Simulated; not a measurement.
**C₂H₉BSi: a spread of methods and bases**

How do the results and run time of C₂H₉BSi respond when the settings are drawn wide?

Method: the settings change from run to run; program: unnamed code, Gaussian basis.

### 1 The molecule

The structure was relaxed beforehand with PBE0-D4 in a triple-zeta def2 set.

SMILES `CB(C)[SiH3]`, 13 atoms, charge 0, spin multiplicity 1.

Atoms are counted from 1 here; the program's logs count them from 0.

Bond lengths: C1–B2 1.561 Å, C1–H5 1.092 Å, C1–H6 1.103 Å, C1–H7 1.094 Å, B2–C3 1.561 Å, B2–Si4 2.032 Å, C3–H8 1.093 Å, C3–H9 1.103 Å, C3–H10 1.094 Å, Si4–H11 1.495 Å, Si4–H12 1.491 Å, Si4–H13 1.493 Å. Angles: B2–C1–H5 115.9°, B2–C1–H6 104.3°, B2–C1–H7 114.1°, H5–C1–H6 105.6°, H5–C1–H7 109.9°, H6–C1–H7 106.1°, C1–B2–C3 120.7°, C1–B2–Si4 118.6°, C3–B2–Si4 120.7°, B2–C3–H8 114.8°, B2–C3–H9 105.1°, B2–C3–H10 114.5°, H8–C3–H9 105.2°, H8–C3–H10 109.9°, H9–C3–H10 106.5°, B2–Si4–H11 108.5°, B2–Si4–H12 114.5°, B2–Si4–H13 111.8° and more.

### 2 BLYP/def2-SVPD

Options: charge +1, multiplicity 2, density fitting with cc-pVTZ-jkfit, the search for lower states set to full.

in.yaml

```yaml
crystal:
  periodic: [false, false, false]
  atoms:
    - {symbol: C, position_ang: [-0.035808, 1.487728, -0.699495]}
    - {symbol: B, position_ang: [0.102518, 0.139125, 0.073887]}
    - {symbol: C, position_ang: [1.138506, -0.012517, 1.231010]}
    - {symbol: Si, position_ang: [-1.064572, -1.427090, -0.484932]}
    - {symbol: H, position_ang: [-0.401934, 1.413164, -1.725709]}
    - {symbol: H, position_ang: [-0.812861, 2.041289, -0.145804]}
    - {symbol: H, position_ang: [0.860915, 2.113625, -0.669491]}
    - {symbol: H, position_ang: [0.817462, -0.659545, 2.050771]}
    - {symbol: H, position_ang: [2.001837, -0.527855, 0.778255]}
    - {symbol: H, position_ang: [1.515829, 0.933358, 1.629805]}
    - {symbol: H, position_ang: [-0.475467, -2.041991, -1.713941]}
    - {symbol: H, position_ang: [-1.181592, -2.506347, 0.537412]}
    - {symbol: H, position_ang: [-2.444334, -0.987845, -0.846968]}
basis:
  gaussian: {orbitals: def2-SVPD, fitting: {mean_field: cc-pVTZ-jkfit}}
total_charge: 1
magnetization: {spin_polarized: true, initial_magnetization: 1}
hamiltonian: {xc: {name: BLYP}}
scf: {lower_state_search: full}
output: {forces: true}
```

Run with:

```bash
$ dft run in.yaml --threads 4 --pin off --events-out ev --progress --plain --max-ram 10444MiB
```

Output:

```text
Functional definition: BLYP
  name "BLYP"
  cite "Becke, Phys. Rev. A 38, 3098 (1988) doi:10.1103/PhysRevA.38.3098"
  cite "Lee, Yang & Parr, Phys. Rev. B 37, 785 (1988) doi:10.1103/PhysRevB.37.785"
  parameter beta = 0.0042
  parameter a = 0.04918
  parameter b = 0.132
  parameter c = 0.2533
  parameter d = 0.349
  exchange = b88_x(beta = beta)
  correlation = lyp_c(a = a, b = b, c = c, d = d)
628 factors; integrals over basis functions are off by at most 1.4e-1 eV
mean field evaluation 1: about -10733.8291 eV, gradient 6.6e1 eV
mean field evaluation 2: about -10733.8290 eV, gradient 6.6e1 eV
mean field evaluation 4: about -10745.0209 eV, gradient 3.8e1 eV
mean field evaluation 8: about -10758.4454 eV, gradient 8.4e-1 eV
mean field evaluation 16: about -10758.4504 eV, gradient 3.9e-4 eV
mean field evaluation 32: about -10758.2887 eV, gradient 4.0e0 eV
mean field evaluation 64: about -10747.9923 eV, gradient 8.0e0 eV
mean field evaluation 96: about -10749.7408 eV, gradient 3.8e1 eV
mean field evaluation 128: about -10758.4504 eV, gradient 6.8e-4 eV
mean field -10758.45036484 eV, -395.3657585684 hartree, gradient 6.8e-5 eV, S^2 0.751328; 7 other end points of the search recorded, 0 dependent functions left out
the calculation of the forces begins
reference -10758.45077819 eV, -395.3657737585 hartree; 20, 19 occupied and 136, 137 virtual orbitals, 628 factors
Total energy: -10758.45077819 eV, -395.3657737585 hartree
Atom 0 at    -0.035808     1.487728    -0.699495 Å, force    -1.281311    -1.000850    -0.578231 eV/Å
Atom 1 at     0.102518     0.139125     0.073887 Å, force     2.515955     3.236821     1.052282 eV/Å
Atom 2 at     1.138506    -0.012517     1.231010 Å, force    -0.767035    -1.623423    -0.303515 eV/Å
Atom 3 at    -1.064572    -1.427090    -0.484932 Å, force    -1.784999    -2.340875    -0.807617 eV/Å
Atom 4 at    -0.401934     1.413164    -1.725709 Å, force    -0.148706     0.269663    -0.539248 eV/Å
Atom 5 at    -0.812861     2.041289    -0.145804 Å, force    -0.447374     0.134404     0.250797 eV/Å
Atom 6 at     0.860915     2.113625    -0.669491 Å, force     0.796276    -0.094928     0.077565 eV/Å
Atom 7 at     0.817462    -0.659545     2.050771 Å, force     0.071977    -0.255229     0.560294 eV/Å
Atom 8 at     2.001837    -0.527855     0.778255 Å, force     0.349467    -0.303303    -0.214100 eV/Å
Atom 9 at     1.515829     0.933358     1.629805 Å, force    -0.216888     0.772145     0.050390 eV/Å
Atom 10 at    -0.475467    -2.041991    -1.713941 Å, force     0.549392     0.363086    -0.101905 eV/Å
Atom 11 at    -1.181592    -2.506347     0.537412 Å, force     0.325870     0.250072     0.424432 eV/Å
Atom 12 at    -2.444334    -0.987845    -0.846968 Å, force     0.037375     0.592416     0.128856 eV/Å
Dipole moment:     0.101471     0.139002     0.047762 e Å
```

Run time: 8 s. Hardware: 4 threads of Arm Neoverse V2, shared host; peak memory 0.33 GiB.

Largest force 4.233 eV/Å, ⟨S²⟩ 0.751.

### 3 revPBE0/def2-mTZVPP

Options: atoms shaken by 0.03 Å.

in.yaml

```yaml
crystal:
  periodic: [false, false, false]
  atoms:
    - {symbol: C, position_ang: [-0.065789, 1.502718, -0.741935]}
    - {symbol: B, position_ang: [0.103207, 0.166794, 0.003226]}
    - {symbol: C, position_ang: [1.148095, -0.012498, 1.260585]}
    - {symbol: Si, position_ang: [-1.097601, -1.441499, -0.501988]}
    - {symbol: H, position_ang: [-0.380171, 1.375274, -1.760978]}
    - {symbol: H, position_ang: [-0.831211, 2.005493, -0.139719]}
    - {symbol: H, position_ang: [0.792668, 2.069175, -0.682088]}
    - {symbol: H, position_ang: [0.814611, -0.666317, 2.057405]}
    - {symbol: H, position_ang: [1.935417, -0.506972, 0.728690]}
    - {symbol: H, position_ang: [1.565398, 0.905143, 1.655407]}
    - {symbol: H, position_ang: [-0.487605, -2.039369, -1.710482]}
    - {symbol: H, position_ang: [-1.161398, -2.486721, 0.469321]}
    - {symbol: H, position_ang: [-2.454800, -0.981078, -0.843561]}
basis:
  gaussian: {orbitals: def2-mTZVPP}
hamiltonian: {xc: {name: revPBE0}}
```

The command is unchanged.

Output:

```text
Functional definition: revPBE0
  name "revPBE0"
  cite "Zhang & Yang, Phys. Rev. Lett. 80, 890 (1998) doi:10.1103/PhysRevLett.80.890"
  cite "Adamo & Barone, J. Chem. Phys. 110, 6158 (1999) doi:10.1063/1.478522"
  cite "Perdew, Burke & Ernzerhof, Phys. Rev. Lett. 77, 3865 (1996) doi:10.1103/PhysRevLett.77.3865"
  parameter a = 0.25
  parameter kappa = 1.245
  parameter beta = 0.06672455060314922
  exchange = (1 - a)*pbe_x(kappa = kappa, mu = beta*pi^2/3) + a*exact_x
  correlation = pbe_c(beta = beta)
1322 factors; their error is unknown
mean field evaluation 1: about -10765.1739 eV, gradient 5.7e1 eV
mean field evaluation 2: about -10763.9813 eV, gradient 5.8e1 eV
mean field evaluation 4: about -10772.6672 eV, gradient 1.5e0 eV
mean field evaluation 8: about -10772.6741 eV, gradient 8.0e-2 eV
mean field -10772.72746957 eV, -395.8904324898 hartree, gradient 6.6e-5 eV, S^2 0.000000; 0 other end points of the search recorded, 0 dependent functions left out
reference -10772.72751199 eV, -395.8904340488 hartree; 20, 20 occupied and 109, 109 virtual orbitals, 1322 factors
Total energy: -10772.72751199 eV, -395.8904340488 hartree
```

Run time: 0.85 s. Hardware: 4 threads of Arm Neoverse V2, shared host.

### 4 B97/def2-SVPD

in.yaml

```yaml
crystal:
  periodic: [false, false, false]
  atoms:
    - {symbol: C, position_ang: [-0.035808, 1.487728, -0.699495]}
    - {symbol: B, position_ang: [0.102518, 0.139125, 0.073887]}
    - {symbol: C, position_ang: [1.138506, -0.012517, 1.231010]}
    - {symbol: Si, position_ang: [-1.064572, -1.427090, -0.484932]}
    - {symbol: H, position_ang: [-0.401934, 1.413164, -1.725709]}
    - {symbol: H, position_ang: [-0.812861, 2.041289, -0.145804]}
    - {symbol: H, position_ang: [0.860915, 2.113625, -0.669491]}
    - {symbol: H, position_ang: [0.817462, -0.659545, 2.050771]}
    - {symbol: H, position_ang: [2.001837, -0.527855, 0.778255]}
    - {symbol: H, position_ang: [1.515829, 0.933358, 1.629805]}
    - {symbol: H, position_ang: [-0.475467, -2.041991, -1.713941]}
    - {symbol: H, position_ang: [-1.181592, -2.506347, 0.537412]}
    - {symbol: H, position_ang: [-2.444334, -0.987845, -0.846968]}
basis:
  gaussian: {orbitals: def2-SVPD}
hamiltonian: {xc: {name: B97}}
output: {forces: true}
```

Launched as before.

Output:

```text
Functional definition: B97
  name "B97"
  cite "Becke, J. Chem. Phys. 107, 8554 (1997) doi:10.1063/1.475007"
  parameter cx = 0.1943
  parameter cx0 = 0.8094
  parameter cx1 = 0.5073
  parameter cx2 = 0.7481
  parameter css0 = 0.1737
  parameter css1 = 2.3487
  parameter css2 = -2.4868
  parameter cos0 = 0.9454
  parameter cos1 = 0.7471
  parameter cos2 = -4.5961
  exchange = spin_sum(e_x_unif_s*poly(b97_u_x, cx0, cx1, cx2)) + cx*exact_x
  correlation = spin_sum(e_c_pw_same_spin*poly(b97_u_same, css0, css1, css2))
      + integral(e_c_pw_opposite_spin*poly(b97_u_opposite, cos0, cos1, cos2))
1310 factors; their error is unknown
mean field evaluation 1: about -10760.2352 eV, gradient 5.7e1 eV
mean field evaluation 2: about -10756.8374 eV, gradient 6.4e1 eV
mean field evaluation 4: about -10768.2553 eV, gradient 2.1e0 eV
mean field evaluation 8: about -10768.2690 eV, gradient 9.2e-2 eV
mean field evaluation 16: about -10768.2961 eV, gradient 2.0e-5 eV
mean field -10768.29606172 eV, -395.7275812550 hartree, gradient 2.0e-5 eV, S^2 0.000000; 0 other end points of the search recorded, 0 dependent functions left out
the calculation of the forces begins
reference -10768.29609688 eV, -395.7275825471 hartree; 20, 20 occupied and 136, 136 virtual orbitals, 1310 factors
Total energy: -10768.29609688 eV, -395.7275825471 hartree
Atom 0 at    -0.035808     1.487728    -0.699495 Å, force     0.026475    -0.023330    -0.027105 eV/Å
Atom 1 at     0.102518     0.139125     0.073887 Å, force    -0.084948    -0.115010    -0.027028 eV/Å
Atom 2 at     1.138506    -0.012517     1.231010 Å, force    -0.028603     0.015488     0.017244 eV/Å
Atom 3 at    -1.064572    -1.427090    -0.484932 Å, force    -0.048388    -0.060103    -0.009636 eV/Å
Atom 4 at    -0.401934     1.413164    -1.725709 Å, force    -0.104689    -0.001004    -0.304133 eV/Å
Atom 5 at    -0.812861     2.041289    -0.145804 Å, force    -0.196199     0.148830     0.144549 eV/Å
Atom 6 at     0.860915     2.113625    -0.669491 Å, force     0.251333     0.191818     0.002642 eV/Å
Atom 7 at     0.817462    -0.659545     2.050771 Å, force    -0.080150    -0.182782     0.248542 eV/Å
Atom 8 at     2.001837    -0.527855     0.778255 Å, force     0.228430    -0.126020    -0.114678 eV/Å
Atom 9 at     1.515829     0.933358     1.629805 Å, force     0.118137     0.266202     0.123222 eV/Å
Atom 10 at    -0.475467    -2.041991    -1.713941 Å, force     0.036508    -0.054553    -0.094015 eV/Å
Atom 11 at    -1.181592    -2.506347     0.537412 Å, force    -0.012502    -0.083390     0.070425 eV/Å
Atom 12 at    -2.444334    -0.987845    -0.846968 Å, force    -0.105403     0.023854    -0.030030 eV/Å
Dipole moment:     0.151438     0.208043     0.086173 e Å
```

It took 3.9 s on 4 threads of Arm Neoverse V2, shared host; peak memory 0.4 GiB.

Largest force 0.322 eV/Å, dipole 1.30 D.

### 5 wPBEh/def2-SVPD

Set apart from the defaults: charge -1, multiplicity 2.

in.yaml, as its differences from that of step 4:

```diff
@@ -18,3 +18,4 @@
   gaussian: {orbitals: def2-SVPD}
-hamiltonian: {xc: {name: B97}}
-output: {forces: true}
+total_charge: -1
+magnetization: {spin_polarized: true, initial_magnetization: 1}
+hamiltonian: {xc: {name: wPBEh}}
```

Same command.

Output:

```text
Functional definition: wPBEh
  name "wPBEh"
  cite "Heyd, Scuseria & Ernzerhof, J. Chem. Phys. 118, 8207 (2003) doi:10.1063/1.1564060"
  cite "Krukau, Vydrov, Izmaylov & Scuseria, J. Chem. Phys. 125, 224106 (2006) doi:10.1063/1.2404663"
  cite "Heyd & Scuseria, J. Chem. Phys. 120, 7274 (2004) doi:10.1063/1.1668634"
  cite "Ernzerhof & Perdew, J. Chem. Phys. 109, 3313 (1998) doi:10.1063/1.476928"
  cite "Perdew, Burke & Ernzerhof, Phys. Rev. Lett. 77, 3865 (1996) doi:10.1103/PhysRevLett.77.3865"
  parent pbe
  parameter a = 0.25
  parameter omega = 0.11/bohr
  exchange = wpbe_x - a*pbe_x_sr(omega) + a*exact_x_sr(omega)
  correlation = pbe_c
1318 factors; their error is unknown
212 factors; integrals over basis functions are off by at most 3.1e-7 eV
mean field evaluation 1: about -10758.2917 eV, gradient 3.0e1 eV
mean field evaluation 2: about -10748.0794 eV, gradient 4.8e1 eV
mean field evaluation 4: about -10763.2211 eV, gradient 1.7e0 eV
mean field evaluation 8: about -10763.2491 eV, gradient 6.0e-2 eV
mean field evaluation 16: about -10763.2988 eV, gradient 1.2e-4 eV
mean field -10763.29881389 eV, -395.5439357846 hartree, gradient 4.4e-5 eV, S^2 0.754503; 3 other end points of the search recorded, 0 dependent functions left out
reference -10763.29887851 eV, -395.5439381594 hartree; 21, 20 occupied and 135, 136 virtual orbitals, 1318 factors
Total energy: -10763.29887851 eV, -395.5439381594 hartree
```

It took 4.5 s on 4 threads of Arm Neoverse V2, shared host; peak memory 0.49 GiB.

⟨S²⟩ 0.755.

### 6 PBE-QIDH/def2-mTZVP

This run has multiplicity 3, the search for lower states set to full.

in.yaml, as its differences from that of step 5:

```diff
@@ -17,5 +17,6 @@
 basis:
-  gaussian: {orbitals: def2-SVPD}
-total_charge: -1
-magnetization: {spin_polarized: true, initial_magnetization: 1}
-hamiltonian: {xc: {name: wPBEh}}
+  gaussian: {orbitals: def2-mTZVP}
+magnetization: {spin_polarized: true, initial_magnetization: 2}
+hamiltonian: {xc: {name: PBE-QIDH}}
+scf: {lower_state_search: full}
+output: {forces: true}
```

Launched as before.

Output:

```text
Functional definition: PBE-QIDH
  name "PBE-QIDH"
  cite "Brémond, Sancho-García, Pérez-Jiménez & Adamo, J. Chem. Phys. 141, 031101 (2014) doi:10.1063/1.4890314"
  cite "Perdew, Burke & Ernzerhof, Phys. Rev. Lett. 77, 3865 (1996) doi:10.1103/PhysRevLett.77.3865"
  parameter a = 3^(-1/3)
  parameter c = 1/3
  exchange = (1 - a)*pbe_x + a*exact_x
  correlation = (1 - c)*pbe_c + c*(mp2_os + mp2_ss)
1038 factors; integrals over basis functions are off by at most 1.1e-3 eV
mean field evaluation 1: about -10750.1415 eV, gradient 3.0e1 eV
mean field evaluation 2: about -10750.2762 eV, gradient 3.0e1 eV
mean field evaluation 4: about -10755.0715 eV, gradient 2.4e0 eV
mean field evaluation 8: about -10755.1386 eV, gradient 3.3e-1 eV
mean field evaluation 16: about -10755.1419 eV, gradient 9.7e-4 eV
mean field evaluation 32: about -10641.9134 eV, gradient 1.4e2 eV
mean field evaluation 64: about -10742.2082 eV, gradient 3.8e1 eV
mean field evaluation 96: about -10754.1787 eV, gradient 3.3e0 eV
mean field evaluation 128: about -10754.4226 eV, gradient 2.4e0 eV
mean field evaluation 160: about -10753.5553 eV, gradient 2.1e0 eV
mean field -10755.14185450 eV, -395.2441730557 hartree, gradient 9.7e-6 eV, S^2 2.007599; 5 other end points of the search recorded, 0 dependent functions left out
8 core orbitals not correlated: weight in the atoms' cores, before any rotation towards them, 1.000 or more for the frozen orbitals, at most 0.000 for the correlated occupied ones
reference -10755.14187063 eV, -395.2441736487 hartree; 13, 11 occupied and 85, 87 virtual orbitals, 1038 factors
second order -13.29754369 eV of doubles, -0.00000000 eV of singles
the calculation of the forces begins
Total energy: -10759.57438520 eV, -395.4070655545 hartree
Atom 0 at    -0.035808     1.487728    -0.699495 Å, force    -1.988664     0.237262    -0.538661 eV/Å
Atom 1 at     0.102518     0.139125     0.073887 Å, force     1.149402     1.628879     0.798674 eV/Å
Atom 2 at     1.138506    -0.012517     1.231010 Å, force     0.566822    -2.169909     0.025522 eV/Å
Atom 3 at    -1.064572    -1.427090    -0.484932 Å, force    -0.540733    -0.774805    -0.536797 eV/Å
Atom 4 at    -0.401934     1.413164    -1.725709 Å, force     0.228337     0.261261    -0.003936 eV/Å
Atom 5 at    -0.812861     2.041289    -0.145804 Å, force     0.213502     0.175531    -0.347893 eV/Å
Atom 6 at     0.860915     2.113625    -0.669491 Å, force     0.161991    -0.566650    -0.068158 eV/Å
Atom 7 at     0.817462    -0.659545     2.050771 Å, force     0.171273     0.265699     0.154879 eV/Å
Atom 8 at     2.001837    -0.527855     0.778255 Å, force     0.082287     0.206743     0.455000 eV/Å
Atom 9 at     1.515829     0.933358     1.629805 Å, force    -0.550571     0.058607    -0.159109 eV/Å
Atom 10 at    -0.475467    -2.041991    -1.713941 Å, force    -0.017485     0.060123     0.047883 eV/Å
Atom 11 at    -1.181592    -2.506347     0.537412 Å, force     0.293136     0.403675     0.105659 eV/Å
Atom 12 at    -2.444334    -0.987845    -0.846968 Å, force     0.230703     0.213584     0.066937 eV/Å
Dipole moment:    -0.078221    -0.117506    -0.038170 e Å
```

Run time: 11 s. Hardware: 4 threads of Arm Neoverse V2, shared host; peak memory 0.38 GiB.

Largest force 2.243 eV/Å, dipole 0.70 D, ⟨S²⟩ 2.008.

### 7 B2PLYP/def2-mTZVPP

This run has finite nuclei, high accuracy.

in.yaml, as its differences from that of step 6:

```diff
@@ -17,6 +17,5 @@
 basis:
-  gaussian: {orbitals: def2-mTZVP}
-magnetization: {spin_polarized: true, initial_magnetization: 2}
-hamiltonian: {xc: {name: PBE-QIDH}}
-scf: {lower_state_search: full}
+  gaussian: {orbitals: def2-mTZVPP, nuclear_model: gaussian}
+hamiltonian: {xc: {name: B2PLYP}}
+accuracy: high
 output: {forces: true}
```

The command is unchanged.

Output:

```text
Functional definition: B2PLYP
  name "B2PLYP"
  cite "Grimme, J. Chem. Phys. 124, 034108 (2006) doi:10.1063/1.2148954"
  cite "Becke, Phys. Rev. A 38, 3098 (1988) doi:10.1103/PhysRevA.38.3098"
  cite "Lee, Yang & Parr, Phys. Rev. B 37, 785 (1988) doi:10.1103/PhysRevB.37.785"
  parameter a = 0.53
  parameter c = 0.27
  exchange = (1 - a)*b88_x + a*exact_x
  correlation = (1 - c)*lyp_c + c*(mp2_os + mp2_ss)
2935 factors; integrals over basis functions are off by at most 1.1e-8 eV
mean field evaluation 1: about -10758.8558 eV, gradient 4.6e1 eV
mean field evaluation 2: about -10758.8592 eV, gradient 4.6e1 eV
mean field evaluation 4: about -10763.9136 eV, gradient 1.9e0 eV
mean field evaluation 8: about -10763.9270 eV, gradient 2.9e-2 eV
mean field evaluation 16: about -10763.9270 eV, gradient 4.8e-6 eV
mean field -10763.92696804 eV, -395.5670200238 hartree, gradient 4.0e-8 eV, S^2 0.000000; 0 other end points of the search recorded, 0 dependent functions left out
8 core orbitals not correlated: weight in the atoms' cores, before any rotation towards them, 1.000 or more for the frozen orbitals, at most 0.000 for the correlated occupied ones
reference -10763.92699922 eV, -395.5670211694 hartree; 12, 12 occupied and 109, 109 virtual orbitals, 2935 factors
second order -16.56650593 eV of doubles, -0.00000000 eV of singles
the calculation of the forces begins
Total energy: -10768.39995582 eV, -395.7313992926 hartree
Atom 0 at    -0.035808     1.487728    -0.699495 Å, force    -0.032805     0.147445    -0.022107 eV/Å
Atom 1 at     0.102518     0.139125     0.073887 Å, force    -0.052451    -0.068388    -0.016781 eV/Å
Atom 2 at     1.138506    -0.012517     1.231010 Å, force     0.129951    -0.023852     0.075851 eV/Å
Atom 3 at    -1.064572    -1.427090    -0.484932 Å, force    -0.139079    -0.185866    -0.087753 eV/Å
Atom 4 at    -0.401934     1.413164    -1.725709 Å, force     0.043246     0.009277     0.049652 eV/Å
Atom 5 at    -0.812861     2.041289    -0.145804 Å, force     0.039768    -0.013484    -0.029962 eV/Å
Atom 6 at     0.860915     2.113625    -0.669491 Å, force    -0.048407    -0.037630    -0.026899 eV/Å
Atom 7 at     0.817462    -0.659545     2.050771 Å, force     0.016719     0.058050    -0.030974 eV/Å
Atom 8 at     2.001837    -0.527855     0.778255 Å, force    -0.030556     0.033061     0.025730 eV/Å
Atom 9 at     1.515829     0.933358     1.629805 Å, force    -0.030887    -0.058955    -0.002332 eV/Å
Atom 10 at    -0.475467    -2.041991    -1.713941 Å, force    -0.072408     0.066042     0.145781 eV/Å
Atom 11 at    -1.181592    -2.506347     0.537412 Å, force     0.011851     0.132717    -0.126840 eV/Å
Atom 12 at    -2.444334    -0.987845    -0.846968 Å, force     0.165058    -0.058418     0.046635 eV/Å
Dipole moment:     0.147540     0.204372     0.089254 e Å
```

Wall time 13 s (4 threads of Arm Neoverse V2, shared host); peak memory 0.66 GiB.

Largest force 0.248 eV/Å, dipole 1.28 D.

(Continued in part 2 of 2.)
